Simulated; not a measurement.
**Te: biaxial against axial strain**

The task, for Te: map the energy over biaxial and axial strain.

Method: DFT LDA, scalar-relativistic, plane waves, PAW.

1 further run of the same task is left out (it didn't finish).

## 1. The starting structure

It takes space group R-3m (No. 166, trigonal). The conventional cell has a = 4.612 Å, b = 4.612 Å, c = 5.073 Å, α = 90.00°, β = 90.00°, γ = 120.00°. Around Te (site symmetry -3m) lie 6 Te at 3.15 Å.

As a file:

```xyz
1
Lattice="2.3059 1.3313 1.6910 -2.3059 1.3313 1.6910 0.0000 -2.6626 1.6910" Properties=species:S:1:pos:R:3 pbc="T T T"
Te    0.0000    0.0000    2.5364
```

The structure comes from the Materials Project (structure only).

## 2. A first look at the start

File input.yaml:

```yaml
crystal:
  lattice:
    - [2.3059043427, 1.331314493, 1.6909537039]
    - [-2.3059043427, 1.331314493, 1.6909537039]
    - [0.0, -2.6626289859, 1.6909537039]
  atoms:
    - { symbol: Te, position: [0.5, 0.5, 0.5] }
basis:
  ecutwfc: 420
kpoints:
  mp_grid: { grid: [6, 6, 6] }
hamiltonian:
  xc: lda
scf:
  occupations: { method: gaussian, width: 0.1 }
output:
  forces: true
  stress: true
  eigenvalues: true
```

What it wrote, cut to the lines that bear on the results:

```text
Warning: RAYON_NUM_THREADS=1 ignored (pool sized by the plan → 1); use --threads N
[...]
Pseudopotentials: kind: paw
Pseudopotential: Te, paw, valence charge 16, recommended cutoff 420 eV (normal), Te.paw
Functional definition: SPW92
[...]
Crystal: 1 atoms, lattice volume = 31.146 Å³
Basis set: ecut = 420 eV, 611 PW (Γ)
Bands: 12, of which v1, the nominal top of the filled ones, is band 8 counted from 1 (7 counted from 0)
Symmetry: 12 space group operations
Space group: R-3m (ITA 166), of the structure as read, at distance tolerance 3.1e-5 Å
k-points: 32 of 216
[...]
SCF iter   1: F=—  HF=-6827.060070 eV  |F-HF|=—  |Δ(HF+E_count)|=         —  Δρ=4.30e-3  dr2=2.22e-3  ethr=1.77e-3  ⟨swp⟩=5.3  Hψ=2333  notcnv=0
[...]
SCF iter   6: F=-6827.057954 eV  HF=-6827.057954 eV  |F-HF|=7.28e-12  |Δ(HF+E_count)|=   1.75e-9  Δρ=3.60e-7  dr2=2.25e-11  ethr=4.41e-11  ⟨swp⟩=3.3  Hψ=1824  notcnv=0
[...]
SCF converged after 6 iterations
Free energy (F): -6827.057954 eV
[...]
E sigma→0 (E₀):  -6827.055484 eV
Entropy (-TS):   -0.004941 eV (-4.941 meV/atom)
Fermi energy:    9.786338 eV
[...]
--- Forces (eV/Å), atoms counted from 1 ---
  atom   1  Te     0.00000000    -0.00000000     0.00000000
[...]
--- Stress (GPa, compression-positive) ---
       -2.095802       0.000000       0.000000
        0.000000      -2.095802       0.000000
       -0.000000       0.000000      -0.705973
  P = ⅓ Tr σ = -1.6325 GPa (-16.325 kbar)
--- Band table (eV; the first three rows and the last of 32) ---
  k-point 0: bands = ["-27.5435", "-27.5435", "-27.4739", "-27.4739", "-27.4552", "-4.1934", "10.7697", "11.2375", "11.2375", "16.0969", "16.0969", "16.3856"]
[...]
```

Run time: 2.1 s. Hardware: 1 thread of an Arm CPU, shared host; peak memory 0.25 GiB.

No relaxation comes first: the listed cell is the starting point.

## 3. The undisturbed cell

input.yaml, as its differences from that of step 2:

```diff
@@ -10,3 +10,3 @@
 kpoints:
-  mp_grid: { grid: [6, 6, 6] }
+  mp_grid: { grid: [15, 15, 15] }
 hamiltonian:
@@ -14,3 +14,3 @@
 scf:
-  occupations: { method: gaussian, width: 0.1 }
+  occupations: { method: gaussian, width: 0.15 }
 output:
```

What it wrote, cut to the lines that bear on the results:

```text
Warning: RAYON_NUM_THREADS=1 ignored (pool sized by the plan → 1); use --threads N
[...]
[... 3 set-up lines as earlier in the session ...]
[...]
Crystal: 1 atoms, lattice volume = 31.146 Å³
Basis set: ecut = 420 eV, 611 PW (Γ)
Bands: 12, of which v1, the nominal top of the filled ones, is band 8 counted from 1 (7 counted from 0)
[... 2 set-up lines as earlier in the session ...]
k-points: 344 of 3375
[...]
SCF iter   1: F=—  HF=-6827.185219 eV  |F-HF|=—  |Δ(HF+E_count)|=         —  Δρ=4.63e-3  dr2=3.04e-3  ethr=1.77e-3  ⟨swp⟩=5.2  Hψ=24978  notcnv=0
[...]
SCF iter   6: F=-6827.182879 eV  HF=-6827.182879 eV  |F-HF|=5.58e-8  |Δ(HF+E_count)|=   4.37e-7  Δρ=1.14e-5  dr2=4.36e-8  ethr=6.25e-10  ⟨swp⟩=6.5  Hψ=20543  notcnv=0
[...]
SCF converged after 6 iterations
Free energy (F): -6827.182879 eV
[...]
E sigma→0 (E₀):  -6827.180261 eV
Entropy (-TS):   -0.005236 eV (-5.236 meV/atom)
Fermi energy:    9.771767 eV
[...]
--- Forces (eV/Å), atoms counted from 1 ---
  atom   1  Te    -0.00000000    -0.00000000     0.00000000
[...]
--- Stress (GPa, compression-positive) ---
       -1.544199       0.000000       0.000000
        0.000000      -1.544199       0.000000
        0.000000       0.000000      -1.001127
  P = ⅓ Tr σ = -1.3632 GPa (-13.632 kbar)
--- Band table (eV; the first three rows and the last of 344) ---
  k-point 0: bands = ["-27.5117", "-27.5117", "-27.4429", "-27.4429", "-27.4219", "-4.1788", "10.7856", "11.2503", "11.2503", "16.1049", "16.1049", "16.3898"]
[...]
```

Run time: 7.9 s. Hardware: 1 thread of an Arm CPU, shared host; peak memory 0.38 GiB.

Reference values: F = -6827.1829 eV; pressure -1.36 GPa; largest force 0.000 eV/Å; gap on the mesh none (metal).

## 4. Setting up biaxial against axial strain

The cell is strained by p along both x and y and by q along z, with fractional coordinates fixed.

## 5. p = -0.080, q = -0.080

input.yaml, as its differences from that of step 3:

```diff
@@ -2,5 +2,5 @@
   lattice:
-    - [2.3059043427, 1.331314493, 1.6909537039]
-    - [-2.3059043427, 1.331314493, 1.6909537039]
-    - [0.0, -2.6626289859, 1.6909537039]
+    - [2.1214319953, 1.2248093336, 1.5556774076]
+    - [-2.1214319953, 1.2248093336, 1.5556774076]
+    - [0.0, -2.4496186671, 1.5556774076]
   atoms:
```

What it wrote, cut to the lines that bear on the results:

```text
Warning: RAYON_NUM_THREADS=1 ignored (pool sized by the plan → 1); use --threads N
[...]
[... 3 set-up lines as earlier in the session ...]
[...]
Crystal: 1 atoms, lattice volume = 24.253 Å³
Basis set: ecut = 420 eV, 473 PW (Γ)
Bands: 12, of which v1, the nominal top of the filled ones, is band 8 counted from 1 (7 counted from 0)
[... 1 set-up line as earlier in the session ...]
Space group: R-3m (ITA 166), of the structure as read, at distance tolerance 2.9e-5 Å
k-points: 344 of 3375
[...]
SCF iter   1: F=—  HF=-6826.819844 eV  |F-HF|=—  |Δ(HF+E_count)|=         —  Δρ=6.44e-3  dr2=6.21e-3  ethr=1.77e-3  ⟨swp⟩=5.1  Hψ=24935  notcnv=0
[...]
SCF iter   6: F=-6826.816269 eV  HF=-6826.816270 eV  |F-HF|=1.51e-7  |Δ(HF+E_count)|=   3.07e-6  Δρ=2.38e-5  dr2=9.33e-8  ethr=6.25e-10  ⟨swp⟩=5.2  Hψ=22950  notcnv=0
[...]
SCF converged after 6 iterations
Free energy (F): -6826.816269 eV
[...]
E sigma→0 (E₀):  -6826.814043 eV
Entropy (-TS):   -0.004452 eV (-4.452 meV/atom)
Fermi energy:    14.507406 eV
[...]
--- Forces (eV/Å), atoms counted from 1 ---
  atom   1  Te     0.00000000    -0.00000000     0.00000000
[...]
--- Stress (GPa, compression-positive) ---
       25.274978       0.000000      -0.000000
        0.000000      25.274978      -0.000000
        0.000000      -0.000000      20.306414
  P = ⅓ Tr σ = 23.6188 GPa (236.188 kbar)
--- Band table (eV; the first three rows and the last of 344) ---
  k-point 0: bands = ["-23.4380", "-23.4380", "-23.2534", "-23.2534", "-23.2329", "-1.8530", "15.7159", "16.2430", "16.2430", "20.5632", "20.5632", "22.2829"]
[...]
```

Run time: 6.4 s. Hardware: 1 thread of an Arm CPU, shared host; peak memory 0.35 GiB.

## 6. At p = -0.080, q = 0.000

input.yaml, as its differences from that of step 5:

```diff
@@ -2,5 +2,5 @@
   lattice:
-    - [2.1214319953, 1.2248093336, 1.5556774076]
-    - [-2.1214319953, 1.2248093336, 1.5556774076]
-    - [0.0, -2.4496186671, 1.5556774076]
+    - [2.1214319953, 1.2248093336, 1.6909537039]
+    - [-2.1214319953, 1.2248093336, 1.6909537039]
+    - [0.0, -2.4496186671, 1.6909537039]
   atoms:
```

What it wrote, cut to the lines that bear on the results:

```text
Warning: RAYON_NUM_THREADS=1 ignored (pool sized by the plan → 1); use --threads N
[...]
[... 3 set-up lines as earlier in the session ...]
[...]
Crystal: 1 atoms, lattice volume = 26.362 Å³
Basis set: ecut = 420 eV, 497 PW (Γ)
Bands: 12, of which v1, the nominal top of the filled ones, is band 8 counted from 1 (7 counted from 0)
[... 1 set-up line as earlier in the session ...]
Space group: R-3m (ITA 166), of the structure as read, at distance tolerance 3.0e-5 Å
k-points: 344 of 3375
[...]
SCF iter   1: F=—  HF=-6827.037823 eV  |F-HF|=—  |Δ(HF+E_count)|=         —  Δρ=5.65e-3  dr2=4.81e-3  ethr=1.77e-3  ⟨swp⟩=5.1  Hψ=24875  notcnv=0
[...]
SCF iter   6: F=-6827.034745 eV  HF=-6827.034745 eV  |F-HF|=3.30e-8  |Δ(HF+E_count)|=   1.71e-6  Δρ=1.10e-5  dr2=1.98e-8  ethr=6.25e-10  ⟨swp⟩=4.9  Hψ=22772  notcnv=0
[...]
SCF converged after 6 iterations
Free energy (F): -6827.034745 eV
[...]
E sigma→0 (E₀):  -6827.032509 eV
Entropy (-TS):   -0.004472 eV (-4.472 meV/atom)
Fermi energy:    12.853743 eV
[...]
--- Forces (eV/Å), atoms counted from 1 ---
  atom   1  Te    -0.00000000     0.00000000    -0.00000000
[...]
--- Stress (GPa, compression-positive) ---
       13.357250       0.000000       0.000000
        0.000000      13.357250      -0.000000
        0.000000      -0.000000      12.703937
  P = ⅓ Tr σ = 13.1395 GPa (131.395 kbar)
--- Band table (eV; the first three rows and the last of 344) ---
  k-point 0: bands = ["-24.8731", "-24.8731", "-24.7318", "-24.7318", "-24.7262", "-2.6849", "14.1659", "14.2818", "14.2818", "18.8653", "18.8653", "20.1295"]
[...]
```

It took 6.4 s on 1 thread of an Arm CPU, shared host; peak memory 0.36 GiB.

## 7. Point p = -0.080, q = 0.080

input.yaml, as its differences from that of step 6:

```diff
@@ -2,5 +2,5 @@
   lattice:
-    - [2.1214319953, 1.2248093336, 1.6909537039]
-    - [-2.1214319953, 1.2248093336, 1.6909537039]
-    - [0.0, -2.4496186671, 1.6909537039]
+    - [2.1214319953, 1.2248093336, 1.8262300002]
+    - [-2.1214319953, 1.2248093336, 1.8262300002]
+    - [0.0, -2.4496186671, 1.8262300002]
   atoms:
```

What it wrote, cut to the lines that bear on the results:

```text
Warning: RAYON_NUM_THREADS=1 ignored (pool sized by the plan → 1); use --threads N
[...]
[... 3 set-up lines as earlier in the session ...]
[...]
Crystal: 1 atoms, lattice volume = 28.471 Å³
Basis set: ecut = 420 eV, 553 PW (Γ)
Bands: 12, of which v1, the nominal top of the filled ones, is band 8 counted from 1 (7 counted from 0)
[... 2 set-up lines as earlier in the session ...]
k-points: 344 of 3375
[...]
SCF iter   1: F=—  HF=-6827.157258 eV  |F-HF|=—  |Δ(HF+E_count)|=         —  Δρ=4.99e-3  dr2=3.64e-3  ethr=1.77e-3  ⟨swp⟩=5.1  Hψ=24911  notcnv=0
[...]
SCF iter   6: F=-6827.154584 eV  HF=-6827.154584 eV  |F-HF|=4.52e-9  |Δ(HF+E_count)|=   1.66e-7  Δρ=3.57e-6  dr2=2.78e-9  ethr=6.25e-10  ⟨swp⟩=6.0  Hψ=19159  notcnv=0
[...]
SCF converged after 6 iterations
Free energy (F): -6827.154584 eV
[...]
E sigma→0 (E₀):  -6827.152545 eV
Entropy (-TS):   -0.004078 eV (-4.078 meV/atom)
Fermi energy:    11.378442 eV
[...]
--- Forces (eV/Å), atoms counted from 1 ---
  atom   1  Te     0.00000000     0.00000000    -0.00000000
[...]
--- Stress (GPa, compression-positive) ---
        5.145037       0.000000       0.000000
        0.000000       5.145037       0.000000
        0.000000       0.000000       5.481364
  P = ⅓ Tr σ = 5.2571 GPa (52.571 kbar)
--- Band table (eV; the first three rows and the last of 344) ---
  k-point 0: bands = ["-26.1320", "-26.1320", "-26.0352", "-26.0215", "-26.0215", "-3.3975", "12.6455", "12.6455", "12.8917", "17.5127", "17.5127", "18.3268"]
[...]
```

It took 7.6 s on 1 thread of an Arm CPU, shared host; peak memory 0.37 GiB.

## 8. p = 0.000, q = -0.080

input.yaml, as its differences from that of step 7:

```diff
@@ -2,5 +2,5 @@
   lattice:
-    - [2.1214319953, 1.2248093336, 1.8262300002]
-    - [-2.1214319953, 1.2248093336, 1.8262300002]
-    - [0.0, -2.4496186671, 1.8262300002]
+    - [2.3059043427, 1.331314493, 1.5556774076]
+    - [-2.3059043427, 1.331314493, 1.5556774076]
+    - [0.0, -2.6626289859, 1.5556774076]
   atoms:
```

What it wrote, cut to the lines that bear on the results:

```text
[...]
SCF converged after 7 iterations
Free energy (F): -6827.171374 eV
[...]
E sigma→0 (E₀):  -6827.169243 eV
Entropy (-TS):   -0.004262 eV (-4.262 meV/atom)
Fermi energy:    11.127848 eV
[...]
--- Forces (eV/Å), atoms counted from 1 ---
  atom   1  Te     0.00000000     0.00000000     0.00000000
[...]
--- Stress (GPa, compression-positive) ---
        3.234250       0.000000      -0.000000
        0.000000       3.234250      -0.000000
        0.000000      -0.000000       2.588518
  P = ⅓ Tr σ = 3.0190 GPa (30.190 kbar)
--- Band table (eV; the first three rows and the last of 344) ---
  k-point 0: bands = ["-26.2673", "-26.2673", "-26.1735", "-26.1735", "-26.1412", "-3.4121", "12.1748", "13.0224", "13.0224", "17.6624", "17.6624", "18.3071"]
[...]
```

Wall time 7.6 s (1 thread of an Arm CPU, shared host); peak memory 0.37 GiB.

## 9. At p = 0.000, q = 0.080

input.yaml, as its differences from that of step 8:

```diff
@@ -2,5 +2,5 @@
   lattice:
-    - [2.3059043427, 1.331314493, 1.5556774076]
-    - [-2.3059043427, 1.331314493, 1.5556774076]
-    - [0.0, -2.6626289859, 1.5556774076]
+    - [2.3059043427, 1.331314493, 1.8262300002]
+    - [-2.3059043427, 1.331314493, 1.8262300002]
+    - [0.0, -2.6626289859, 1.8262300002]
   atoms:
```

What it wrote, cut to the lines that bear on the results:

```text
[...]
SCF converged after 6 iterations
Free energy (F): -6827.140714 eV
[...]
E sigma→0 (E₀):  -6827.137740 eV
Entropy (-TS):   -0.005948 eV (-5.948 meV/atom)
Fermi energy:    8.567760 eV
[...]
--- Forces (eV/Å), atoms counted from 1 ---
  atom   1  Te     0.00000000     0.00000000    -0.00000000
[...]
--- Stress (GPa, compression-positive) ---
       -4.699251       0.000000       0.000000
        0.000000      -4.699251       0.000000
        0.000000       0.000000      -4.358337
  P = ⅓ Tr σ = -4.5856 GPa (-45.856 kbar)
--- Band table (eV; the first three rows and the last of 344) ---
  k-point 0: bands = ["-28.5981", "-28.5981", "-28.5471", "-28.5471", "-28.5402", "-4.8385", "9.6500", "9.7758", "9.7758", "14.7985", "14.8690", "14.8690"]
[...]
```

It took 8.7 s on 1 thread of an Arm CPU, shared host; peak memory 0.39 GiB.

## 10. At p = 0.080, q = -0.080

input.yaml, as its differences from that of step 9:

```diff
@@ -2,5 +2,5 @@
   lattice:
-    - [2.3059043427, 1.331314493, 1.8262300002]
-    - [-2.3059043427, 1.331314493, 1.8262300002]
-    - [0.0, -2.6626289859, 1.8262300002]
+    - [2.4903766901, 1.4378196524, 1.5556774076]
+    - [-2.4903766901, 1.4378196524, 1.5556774076]
+    - [0.0, -2.8756393048, 1.5556774076]
   atoms:
```

What it wrote, cut to the lines that bear on the results:

```text
[...]
SCF converged after 6 iterations
Free energy (F): -6827.084265 eV
[...]
E sigma→0 (E₀):  -6827.081110 eV
Entropy (-TS):   -0.006310 eV (-6.310 meV/atom)
Fermi energy:    8.484370 eV
[...]
--- Forces (eV/Å), atoms counted from 1 ---
  atom   1  Te     0.00000000    -0.00000000     0.00000000
[...]
--- Stress (GPa, compression-positive) ---
       -7.470339      -0.000000      -0.000000
        0.000000      -7.470339       0.000000
        0.000000       0.000000      -3.512859
  P = ⅓ Tr σ = -6.1512 GPa (-61.512 kbar)
--- Band table (eV; the first three rows and the last of 344) ---
  k-point 0: bands = ["-28.5767", "-28.5767", "-28.5110", "-28.5110", "-28.4782", "-4.7039", "9.3739", "10.3593", "10.3593", "15.1178", "15.4622", "15.4622"]
[...]
```

Wall time 7.8 s (1 thread of an Arm CPU, shared host); peak memory 0.38 GiB.

## 11. At p = 0.080, q = 0.000

input.yaml, as its differences from that of step 10:

```diff
@@ -2,5 +2,5 @@
   lattice:
-    - [2.4903766901, 1.4378196524, 1.5556774076]
-    - [-2.4903766901, 1.4378196524, 1.5556774076]
-    - [0.0, -2.8756393048, 1.5556774076]
+    - [2.4903766901, 1.4378196524, 1.6909537039]
+    - [-2.4903766901, 1.4378196524, 1.6909537039]
+    - [0.0, -2.8756393048, 1.6909537039]
   atoms:
```

What it wrote, cut to the lines that bear on the results:

```text
Warning: RAYON_NUM_THREADS=1 ignored (pool sized by the plan → 1); use --threads N
[...]
[... 3 set-up lines as earlier in the session ...]
[...]
Crystal: 1 atoms, lattice volume = 36.329 Å³
Basis set: ecut = 420 eV, 719 PW (Γ)
Bands: 12, of which v1, the nominal top of the filled ones, is band 8 counted from 1 (7 counted from 0)
[... 1 set-up line as earlier in the session ...]
Space group: R-3m (ITA 166), of the structure as read, at distance tolerance 3.3e-5 Å
k-points: 344 of 3375
[...]
SCF iter   1: F=—  HF=-6827.002979 eV  |F-HF|=—  |Δ(HF+E_count)|=         —  Δρ=3.97e-3  dr2=2.40e-3  ethr=1.77e-3  ⟨swp⟩=5.2  Hψ=26043  notcnv=0
[...]
SCF iter   6: F=-6827.001047 eV  HF=-6827.001047 eV  |F-HF|=2.53e-8  |Δ(HF+E_count)|=   2.91e-8  Δρ=6.41e-6  dr2=1.96e-8  ethr=4.79e-10  ⟨swp⟩=4.0  Hψ=19279  notcnv=0
[...]
SCF converged after 6 iterations
Free energy (F): -6827.001047 eV
[...]
E sigma→0 (E₀):  -6826.997818 eV
Entropy (-TS):   -0.006459 eV (-6.459 meV/atom)
Fermi energy:    7.344436 eV
[...]
--- Forces (eV/Å), atoms counted from 1 ---
  atom   1  Te     0.00000000    -0.00000000     0.00000000
[...]
--- Stress (GPa, compression-positive) ---
       -8.636778       0.000000       0.000000
        0.000000      -8.636778       0.000000
        0.000000       0.000000      -5.578443
  P = ⅓ Tr σ = -7.6173 GPa (-76.173 kbar)
--- Band table (eV; the first three rows and the last of 344) ---
  k-point 0: bands = ["-29.6590", "-29.6590", "-29.6119", "-29.6119", "-29.5861", "-5.4193", "8.1249", "8.7900", "8.7900", "13.4217", "14.0115", "14.0115"]
[...]
```

Run time: 8.1 s. Hardware: 1 thread of an Arm CPU, shared host; peak memory 0.39 GiB.

## 12. p = 0.080, q = 0.080

input.yaml, as its differences from that of step 11:

```diff
@@ -2,5 +2,5 @@
   lattice:
-    - [2.4903766901, 1.4378196524, 1.6909537039]
-    - [-2.4903766901, 1.4378196524, 1.6909537039]
-    - [0.0, -2.8756393048, 1.6909537039]
+    - [2.4903766901, 1.4378196524, 1.8262300002]
+    - [-2.4903766901, 1.4378196524, 1.8262300002]
+    - [0.0, -2.8756393048, 1.8262300002]
   atoms:
```

What it wrote, cut to the lines that bear on the results:

```text
Warning: RAYON_NUM_THREADS=1 ignored (pool sized by the plan → 1); use --threads N
[...]
[... 3 set-up lines as earlier in the session ...]
[...]
Crystal: 1 atoms, lattice volume = 39.235 Å³
Basis set: ecut = 420 eV, 757 PW (Γ)
Bands: 12, of which v1, the nominal top of the filled ones, is band 8 counted from 1 (7 counted from 0)
[... 1 set-up line as earlier in the session ...]
Space group: R-3m (ITA 166), of the structure as read, at distance tolerance 3.4e-5 Å
k-points: 344 of 3375
[...]
SCF iter   1: F=—  HF=-6826.886513 eV  |F-HF|=—  |Δ(HF+E_count)|=         —  Δρ=3.76e-3  dr2=2.36e-3  ethr=1.77e-3  ⟨swp⟩=5.2  Hψ=26250  notcnv=0
[...]
SCF iter   6: F=-6826.884747 eV  HF=-6826.884747 eV  |F-HF|=4.69e-8  |Δ(HF+E_count)|=   8.43e-7  Δρ=9.41e-6  dr2=3.48e-8  ethr=6.25e-10  ⟨swp⟩=3.8  Hψ=18045  notcnv=0
[...]
SCF converged after 6 iterations
Free energy (F): -6826.884747 eV
[...]
E sigma→0 (E₀):  -6826.880943 eV
Entropy (-TS):   -0.007607 eV (-7.607 meV/atom)
Fermi energy:    6.329038 eV
[...]
--- Forces (eV/Å), atoms counted from 1 ---
  atom   1  Te     0.00000000     0.00000000     0.00000000
[...]
--- Stress (GPa, compression-positive) ---
       -9.221478       0.000000       0.000000
        0.000000      -9.221478      -0.000000
       -0.000000       0.000000      -7.201750
  P = ⅓ Tr σ = -8.5482 GPa (-85.482 kbar)
--- Band table (eV; the first three rows and the last of 344) ---
  k-point 0: bands = ["-30.5949", "-30.5949", "-30.5654", "-30.5654", "-30.5486", "-6.0366", "7.1101", "7.4822", "7.4822", "12.0294", "12.8644", "12.8644"]
[...]
```

It took 8 s on 1 thread of an Arm CPU, shared host; peak memory 0.4 GiB.

## 13. At p = -0.080, q = -0.040

input.yaml, as its differences from that of step 12:

```diff
@@ -2,5 +2,5 @@
   lattice:
-    - [2.4903766901, 1.4378196524, 1.8262300002]
-    - [-2.4903766901, 1.4378196524, 1.8262300002]
-    - [0.0, -2.8756393048, 1.8262300002]
+    - [2.1214319953, 1.2248093336, 1.6233155557]
+    - [-2.1214319953, 1.2248093336, 1.6233155557]
+    - [0.0, -2.4496186671, 1.6233155558]
   atoms:
```

What it wrote, cut to the lines that bear on the results:

```text
Warning: RAYON_NUM_THREADS=1 ignored (pool sized by the plan → 1); use --threads N
[...]
[... 3 set-up lines as earlier in the session ...]
[...]
Crystal: 1 atoms, lattice volume = 25.308 Å³
Basis set: ecut = 420 eV, 491 PW (Γ)
Bands: 12, of which v1, the nominal top of the filled ones, is band 8 counted from 1 (7 counted from 0)
[... 2 set-up lines as earlier in the session ...]
k-points: 344 of 3375
[...]
SCF iter   1: F=—  HF=-6826.941698 eV  |F-HF|=—  |Δ(HF+E_count)|=         —  Δρ=6.05e-3  dr2=5.53e-3  ethr=1.77e-3  ⟨swp⟩=5.1  Hψ=24931  notcnv=0
[...]
SCF iter   7: F=-6826.938367 eV  HF=-6826.938367 eV  |F-HF|=1.15e-9  |Δ(HF+E_count)|=   1.46e-7  Δρ=2.05e-6  dr2=7.41e-10  ethr=6.25e-10  ⟨swp⟩=6.2  Hψ=19732  notcnv=0
[...]
SCF converged after 7 iterations
Free energy (F): -6826.938367 eV
[...]
E sigma→0 (E₀):  -6826.936436 eV
Entropy (-TS):   -0.003862 eV (-3.862 meV/atom)
Fermi energy:    13.673918 eV
[...]
--- Forces (eV/Å), atoms counted from 1 ---
  atom   1  Te     0.00000000    -0.00000000     0.00000000
[...]
--- Stress (GPa, compression-positive) ---
       18.770366       0.000000       0.000000
        0.000000      18.770366      -0.000000
        0.000000      -0.000000      16.635907
  P = ⅓ Tr σ = 18.0589 GPa (180.589 kbar)
--- Band table (eV; the first three rows and the last of 344) ---
  k-point 0: bands = ["-24.1799", "-24.1799", "-24.0184", "-24.0184", "-24.0047", "-2.2856", "14.8993", "15.2159", "15.2159", "19.6644", "19.6644", "21.1560"]
[...]
```

Run time: 5.8 s. Hardware: 1 thread of an Arm CPU, shared host; peak memory 0.36 GiB.

## 14. At p = -0.080, q = 0.040

input.yaml, as its differences from that of step 13:

```diff
@@ -2,5 +2,5 @@
   lattice:
-    - [2.1214319953, 1.2248093336, 1.6233155557]
-    - [-2.1214319953, 1.2248093336, 1.6233155557]
-    - [0.0, -2.4496186671, 1.6233155558]
+    - [2.1214319953, 1.2248093336, 1.758591852]
+    - [-2.1214319953, 1.2248093336, 1.758591852]
+    - [0.0, -2.4496186671, 1.7585918521]
   atoms:
```

What it wrote, cut to the lines that bear on the results:

```text
[...]
SCF converged after 6 iterations
Free energy (F): -6827.106396 eV
[...]
E sigma→0 (E₀):  -6827.103983 eV
Entropy (-TS):   -0.004827 eV (-4.827 meV/atom)
Fermi energy:    12.098759 eV
[...]
--- Forces (eV/Å), atoms counted from 1 ---
  atom   1  Te     0.00000000    -0.00000000     0.00000000
[...]
--- Stress (GPa, compression-positive) ---
        8.779930       0.000000      -0.000000
        0.000000       8.779930       0.000000
        0.000000       0.000000       9.144564
  P = ⅓ Tr σ = 8.9015 GPa (89.015 kbar)
--- Band table (eV; the first three rows and the last of 344) ---
  k-point 0: bands = ["-25.5224", "-25.5224", "-25.4019", "-25.3980", "-25.3980", "-3.0544", "13.4286", "13.4286", "13.5003", "18.1518", "18.1518", "19.1901"]
[...]
```

Run time: 8 s. Hardware: 1 thread of an Arm CPU, shared host; peak memory 0.35 GiB.

[end of part 1 of 2]
